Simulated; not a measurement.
# CuO2 (Cmcm): convergence with smearing width

Aim: find how far smearing width must go before the results for CuO2 settle, at PBE. This setting moves, with any that are tied to it; all else stays.

Program: an electronic-structure code. These are calculated values, not measurements. Logs are shortened: lines on timing, memory, paths and dates and some standing lists are left out, and cuts for length are marked.

## (1) The structure

The structure is orthorhombic, space group Cmcm (No. 63). Conventional cell: a = 2.825 Å, b = 10.421 Å, c = 4.343 Å, α = 90.00°, β = 90.00°, γ = 90.00°. Around Cu (site symmetry m2m) lie 4 O at 1.86 to 1.90 Å. O (site symmetry m2m) has 2 Cu at 1.90 Å as nearest neighbours. Around O (site symmetry m2m) lie 2 Cu at 1.86 Å.

The cell comes from a database or a generator and needn't be the stable form of this composition.

## (2) With smearing width 0.3 eV

The input, input.yaml:

```yaml
crystal:
  lattice:
    - [1.412615, -5.210747, 0.0]
    - [1.412615, 5.210747, 0.0]
    - [0.0, 0.0, 4.343424]
  atoms:
    - { symbol: Cu, position: [0.167253, 0.832747, 0.75] }
    - { symbol: Cu, position: [0.832747, 0.167253, 0.25] }
    - { symbol: O, position: [0.78897, 0.21103, 0.75] }
    - { symbol: O, position: [0.21103, 0.78897, 0.25] }
    - { symbol: O, position: [0.551486, 0.448514, 0.75] }
    - { symbol: O, position: [0.448514, 0.551486, 0.25] }
hamiltonian:
  xc: pbe
  pseudopotentials: { kind: paw }
kpoints:
  mp_grid: { grid: [8, 8, 5] }
scf:
  occupations: { method: cold, width: 0.3 }
output:
  forces: true
  stress: true
  eigenvalues: true
```

Potentials or basis: built-in PAW.

Command:

```
$ dft run input.yaml --threads 2 --pin off --max-ram 5632MiB --backend cpu --events-out ev --progress --plain --runs-dir out
```

The program printed:

```text
Warning: RAYON_NUM_THREADS=2 ignored (pool sized by the plan → 2); use --threads N
Engine: dft, aarch64-unknown-linux-gnu
Pseudopotentials: kind: paw
Pseudopotential: Cu, paw, valence charge 19, recommended cutoff 420 eV (normal), Cu.paw
Pseudopotential: O, paw, valence charge 6, recommended cutoff 420 eV (normal), O.paw
Functional definition: PBE
  parameter kappa = 0.804
  parameter beta = 0.06672455060314922
  exchange = pbe_x(kappa = kappa, mu = beta*pi^2/3)
  correlation = pbe_c(beta = beta)
Crystal: 6 atoms, lattice volume = 63.942 Å³
Basis set: ecut = 420 eV, 1259 PW (Γ), exchange–correlation on 80×80×60 points (8 copies of the dense FFT grid, shifted against one another)
Bands: 38, of which v1, the nominal top of the filled ones, is band 31 counted from 1 (30 counted from 0)
Symmetry: 8 space group operations
Space group: Cmcm (ITA 63), of the structure as read, at distance tolerance 4.0e-5 Å
k-points: 63 of 320
Non-local potential: Cu, projectors of the file, l = 0: 3, l = 1: 2, l = 2: 3, l = 3: 1
Non-local potential: O, projectors of the file, l = 0: 2, l = 1: 2, l = 2: 1
PAW form: soft (Blöchl's): semilocal exchange-correlation on the pseudo side does not see the compensation charge
PAW one-centre angular grid: Cu, 590 points (default); XC on 64 Gauss nodes
PAW one-centre angular grid: O, 110 points (default); XC on 64 Gauss nodes
Initial density: superposition of atomic densities (neutral atoms: chi_scale 0, normalization atom), corrected by the library's trained network
Initial wavefunctions: pseudopotential atomic-orbital guess
Functional: x = pbe(κ = 0.804, μ = 0.2195149727645171), c = pbe(β = 0.06672455060314922)
SCF iter   1: F=—  HF=-15510.312925 eV  |F-HF|=—  |Δ(HF+E_count)|=         —  Δρ=9.89e-3  dr2=4.72e-2  ethr=1.77e-3  ⟨swp⟩=5.1  Hψ=8689  notcnv=0
preconditioner: auto → LDOS  [metal: Δε(μ)=0.011 eV  Ē_g=12.038 eV  σ=0.300 eV  W_gap=0.02  n_scr=14 (ndim 8)  ℏωp=31.5 eV  f_vac=0.120  D(μ)=4.79/eV (n_scr^D=46)  β→1.0]
SCF iter   2: F=—  HF=-15510.309737 eV  |F-HF|=—  |Δ(HF+E_count)|=   3.19e-3  S|Δr|=    0.00e0  Δρ=3.94e-3  dr2=6.27e-3  ethr=7.61e-5  ⟨swp⟩=1.6  Hψ=3256  notcnv=0
SCF iter   3: F=—  HF=-15510.309883 eV  |F-HF|=—  |Δ(HF+E_count)|=   1.47e-4  S|Δr|=    0.00e0  Δρ=3.61e-3  dr2=6.44e-3  ethr=1.01e-5  ⟨swp⟩=2.4  Hψ=3669  notcnv=0
SCF iter   4: F=—  HF=-15510.309256 eV  |F-HF|=—  |Δ(HF+E_count)|=   6.27e-4  S|Δr|=    0.00e0  Δρ=9.50e-4  dr2=6.26e-4  ethr=1.01e-5  ⟨swp⟩=1.0  Hψ=2394  notcnv=0
SCF iter   5: F=—  HF=-15510.309231 eV  |F-HF|=—  |Δ(HF+E_count)|=   2.57e-5  S|Δr|=    0.00e0  Δρ=6.47e-4  dr2=1.77e-4  ethr=1.01e-6  ⟨swp⟩=2.7  Hψ=4262  notcnv=0
SCF iter   6: F=—  HF=-15510.309209 eV  |F-HF|=—  |Δ(HF+E_count)|=   2.16e-5  S|Δr|=    0.00e0  Δρ=7.34e-5  dr2=1.05e-6  ethr=2.85e-7  ⟨swp⟩=2.8  Hψ=3593  notcnv=0
SCF iter   7: F=—  HF=-15510.309308 eV  |F-HF|=—  |Δ(HF+E_count)|=   9.90e-5  S|Δr|=    0.00e0  Δρ=2.43e-5  dr2=4.23e-7  ethr=1.69e-9  ⟨swp⟩=2.0  Hψ=3893  notcnv=0
SCF iter   8: F=-15510.309308 eV  HF=-15510.309308 eV  |F-HF|=4.23e-8  |Δ(HF+E_count)|=   9.57e-8  S|Δr|=    0.00e0  Δρ=9.24e-6  dr2=5.79e-8  ethr=1.61e-10  ⟨swp⟩=3.0  Hψ=8106  notcnv=0
SCF 1 converged in 8 iterations: F = -15510.309308 eV  dr2 = 5.79e-8
SCF converged after 8 iterations
Stability not checked: this state was not tested for a lower state beside it, because cold or Methfessel-Paxton smearing, or corrected tetrahedra, fill the levels in a way that the test cannot read (fill_not_monotonic; see scf.lower_state_search)
Free energy (F): -15510.309308 eV
Harris-Foulkes:  -15510.309308 eV  (|F-HF|=4.23e-8)
Internal energy: -15510.263465 eV  (E = F + TS)
E sigma→0 (E₀):  -15510.294027 eV
Entropy (-TS):   -0.045843 eV (-7.641 meV/atom)
Fermi energy:    7.450381 eV
--- Per-component energies (eV) ---
  E_band       = -1111.993748
  E_kinetic    = 1275.906648
  E_local      = -12229.315197  (includes V_loc(G=0)·N_el)
  E_nonlocal   = 945.206175
  E_hartree    = 5242.476418
  E_xc         = -469.339305
  E_vxc        = -601.084854  (∫ρ·V_xc dr)
  E_paw        = -3925.255512  (= ΣΔE_a)
  E_vpaw       = -987.651648  (= ΣTr[D̂ρ^β])
  E_aug_tail   = 0.009531  (compensation charges beyond the density's cutoff)
  E_ewald      = -6349.952223
  E_smearing   = -0.045843  (= −TS)
  E_closure    = 0.000000  (closes the sum)
  Σ components = -15510.309308   (vs F -15510.309308, Δ=0.00e0)
--- Forces (eV/Å), atoms counted from 1 ---
  atom   1  Cu     0.00000000     0.05432763     0.00000000
  atom   2  Cu     0.00000000    -0.05432763     0.00000000
  atom   3  O      0.00000000     0.27234540     0.00000000
  atom   4  O      0.00000000    -0.27234540    -0.00000000
  atom   5  O      0.00000000    -0.07191426     0.00000000
  atom   6  O      0.00000000     0.07191426    -0.00000000
  max |Σ_I F_I| component: 0.00e0 eV/Å
--- Stress (GPa, compression-positive) ---
       -2.810136      -0.000000      -0.000000
       -0.000000      -1.709361      -0.000000
       -0.000000      -0.000000      -0.450162
  P = ⅓ Tr σ = -1.6566 GPa (-16.566 kbar)
--- Band table (eV; the first three rows and the last of 63) ---
  k-point 0: bands = ["-106.1841", "-106.1837", "-63.7753", "-63.7740", "-63.6843", "-63.6819", "-63.0592", "-63.0552", "-11.7606", "-10.2561", "-10.0959", "-9.4611", "1.3118", "1.5081", "1.5439", "1.7445", "1.8708", "3.2330", "4.0711", "4.1744", "4.3308", "4.5360", "4.8280", "5.1017", "5.1295", "5.7731", "6.0423", "6.1064", "6.3600", "6.3939", "6.8425", "7.3586", "8.4513", "8.7329", "13.4450", "17.7093", "18.4587", "19.0718"]
  k-point 1: bands = ["-106.1841", "-106.1838", "-63.7751", "-63.7741", "-63.6841", "-63.6821", "-63.0588", "-63.0555", "-11.6304", "-10.4153", "-10.0318", "-9.5163", "1.1811", "1.4451", "1.7140", "1.7546", "1.8573", "3.4364", "3.7492", "4.1053", "4.3155", "4.4554", "4.8999", "5.2067", "5.2578", "5.2590", "5.7520", "6.1266", "6.3254", "7.0731", "7.0809", "7.3524", "8.4818", "8.7075", "13.9796", "17.5548", "17.7355", "18.8331"]
  k-point 2: bands = ["-106.1840", "-106.1839", "-63.7748", "-63.7744", "-63.6835", "-63.6827", "-63.0578", "-63.0566", "-11.2776", "-10.8147", "-9.8659", "-9.6678", "1.1507", "1.2899", "1.7833", "1.8229", "2.1044", "2.8338", "3.7777", "3.9912", "4.3032", "4.3468", "5.0008", "5.0305", "5.4880", "5.6082", "5.6653", "5.9677", "6.3606", "6.6106", "7.5407", "7.8199", "8.5560", "8.6407", "15.2704", "16.6956", "17.4445", "17.9525"]
  k-point 62: bands = ["-106.1840", "-106.1839", "-63.7748", "-63.7744", "-63.6835", "-63.6828", "-63.0578", "-63.0566", "-11.1059", "-10.7912", "-10.0111", "-9.8121", "1.7005", "1.7852", "1.8734", "1.9666", "2.1081", "2.7195", "3.4527", "3.7298", "4.2784", "4.2991", "4.8156", "4.8593", "5.3144", "5.3582", "5.3789", "5.6686", "6.5915", "7.0035", "7.4198", "7.6936", "8.6695", "8.7105", "16.2232", "16.5833", "17.4575", "17.6658"]
```

Wall time 4.3 s (2 threads of Arm Neoverse V1, shared host); peak memory 0.41 GiB.

What came out:

```yaml
Free_energy: -15510.3093 eV
Pressure: -1.7 GPa
Largest_force: 0.272 eV/Å
Band_gap_on_the_k_mesh: none (metal or under the smearing width)
```

## (3) With smearing width 0.2 eV

input.yaml, as its differences from that of step 2:

```diff
@@ -18,3 +18,3 @@
 scf:
-  occupations: { method: cold, width: 0.3 }
+  occupations: { method: cold, width: 0.2 }
 output:
```

Potentials or basis: built-in PAW.

Command:

```
$ dft run input.yaml --threads 2 --pin off --max-ram 5632MiB --backend cpu --events-out ev --progress --plain --runs-dir out
```

It took 4.5 s on 2 threads of Arm Neoverse V1, shared host; peak memory 0.41 GiB.

What came out:

```
Free energy            : -15510.2929 eV
Pressure               : -1.7 GPa
Largest force          : 0.273 eV/Å
Band gap on the k mesh : none (metal or under the smearing width)
```

## (4) With smearing width 0.15 eV

input.yaml, as its differences from that of step 3:

```diff
@@ -18,3 +18,3 @@
 scf:
-  occupations: { method: cold, width: 0.2 }
+  occupations: { method: cold, width: 0.15 }
 output:
```

Command:

```
$ dft run input.yaml --threads 2 --pin off --max-ram 5632MiB --backend cpu --events-out ev --progress --plain --runs-dir out
```

Run time: 4.5 s. Hardware: 2 threads of Arm Neoverse V1, shared host; peak memory 0.41 GiB.

What came out:

| Quantity | Value |
| --- | --- |
| Free energy | -15510.2856 eV |
| Pressure | -1.7 GPa |
| Largest force | 0.278 eV/Å |
| Band gap on the k mesh | none (metal or under the smearing width) |

## (5) With smearing width 0.1 eV

input.yaml, as its differences from that of step 4:

```diff
@@ -18,3 +18,3 @@
 scf:
-  occupations: { method: cold, width: 0.15 }
+  occupations: { method: cold, width: 0.1 }
 output:
```

Command:

```
$ dft run input.yaml --threads 2 --pin off --max-ram 5632MiB --backend cpu --events-out ev --progress --plain --runs-dir out
```

It took 4.5 s on 2 threads of Arm Neoverse V1, shared host; peak memory 0.41 GiB.

What came out:

```yaml
Free_energy: -15510.2810 eV
Pressure: -1.7 GPa
Largest_force: 0.284 eV/Å
Band_gap_on_the_k_mesh: none (metal or under the smearing width)
```

## (6) With smearing width 0.05 eV

input.yaml, as its differences from that of step 5:

```diff
@@ -18,3 +18,3 @@
 scf:
-  occupations: { method: cold, width: 0.1 }
+  occupations: { method: cold, width: 0.05 }
 output:
```

Potentials or basis: built-in PAW.

Command:

```
$ dft run input.yaml --threads 2 --pin off --max-ram 5632MiB --backend cpu --events-out ev --progress --plain --runs-dir out
```

Wall time 4.5 s (2 threads of Arm Neoverse V1, shared host); peak memory 0.41 GiB.

The run converged. Its results:

| Property | Result |
| --- | --- |
| Free energy | -15510.2802 eV |
| Pressure | -1.7 GPa |
| Largest force | 0.290 eV/Å |
| Band gap on the k mesh | none (metal or under the smearing width) |

## (7) With smearing width 0.025 eV

input.yaml, as its differences from that of step 6:

```diff
@@ -18,3 +18,3 @@
 scf:
-  occupations: { method: cold, width: 0.05 }
+  occupations: { method: cold, width: 0.025 }
 output:
```

Command:

```
$ dft run input.yaml --threads 2 --pin off --max-ram 5632MiB --backend cpu --events-out ev --progress --plain --runs-dir out
```

It took 4.4 s on 2 threads of Arm Neoverse V1, shared host; peak memory 0.41 GiB.

Results (log left out):

```yaml
Free_energy: -15510.2808 eV
Pressure: -1.7 GPa
Largest_force: 0.285 eV/Å
Band_gap_on_the_k_mesh: none (metal or under the smearing width)
```

## (8) With smearing width 0.01 eV

input.yaml, as its differences from that of step 7:

```diff
@@ -18,3 +18,3 @@
 scf:
-  occupations: { method: cold, width: 0.025 }
+  occupations: { method: cold, width: 0.01 }
 output:
```

Command:

```
$ dft run input.yaml --threads 2 --pin off --max-ram 5632MiB --backend cpu --events-out ev --progress --plain --runs-dir out
```

Run time: 4.7 s. Hardware: 2 threads of Arm Neoverse V1, shared host; peak memory 0.41 GiB.

It converged, with:

```
Free energy            : -15510.2809 eV
Pressure               : -1.7 GPa
Largest force          : 0.278 eV/Å
Band gap on the k mesh : none (metal or under the smearing width)
```

## (9) With smearing width 0.005 eV

input.yaml, as its differences from that of step 8:

```diff
@@ -18,3 +18,3 @@
 scf:
-  occupations: { method: cold, width: 0.01 }
+  occupations: { method: cold, width: 0.005 }
 output:
```

Potentials or basis: built-in PAW.

Command:

```
$ dft run input.yaml --threads 2 --pin off --max-ram 5632MiB --backend cpu --events-out ev --progress --plain --runs-dir out
```

Wall time 5 s (2 threads of Arm Neoverse V1, shared host); peak memory 0.41 GiB.

The run converged. Its results:

```yaml
Free_energy: -15510.2809 eV
Pressure: -1.7 GPa
Largest_force: 0.276 eV/Å
Band_gap_on_the_k_mesh: none (metal or under the smearing width)
```

## (10) Summary

```
smearing width  energy less the tightest run, at zero smearing (meV/atom)  pressure (GPa)  largest force (eV/Å)  SCF cycles  CPU time (s)  peak memory (GiB)
        0.3 eV                                                      -2.19           -1.66                 0.272           8           8.5               0.41
        0.2 eV                                                      -0.19           -1.65                 0.273           9           8.8               0.41
       0.15 eV                                                       0.25           -1.67                 0.278           9           8.7               0.41
        0.1 eV                                                       0.31           -1.69                 0.284           9           8.8               0.41
       0.05 eV                                                       0.05           -1.70                 0.290           9           8.7               0.41
      0.025 eV                                                      -0.02           -1.69                 0.285           9           8.5               0.41
       0.01 eV                                                      -0.01           -1.69                 0.278           9           9.2               0.41
      0.005 eV                                                       0.00           -1.69                 0.276          10           9.7               0.41
```

Against the tightest run, the energy stays within 1 meV/atom from 0.2 eV on; the pressure stays within 0.1 GPa from 0.3 eV on; the largest force stays within 0.005 eV/Å from 0.01 eV on. Narrower smearing needs a denser k mesh, so at a fixed mesh the narrowest width isn't the most accurate. The tightest run that finished is the yardstick and may itself not be fully converged.

Caveats: the run has no spin polarisation; semilocal functionals often make such compounds metallic where correlation or magnetic order opens a gap, which also shifts bond lengths.
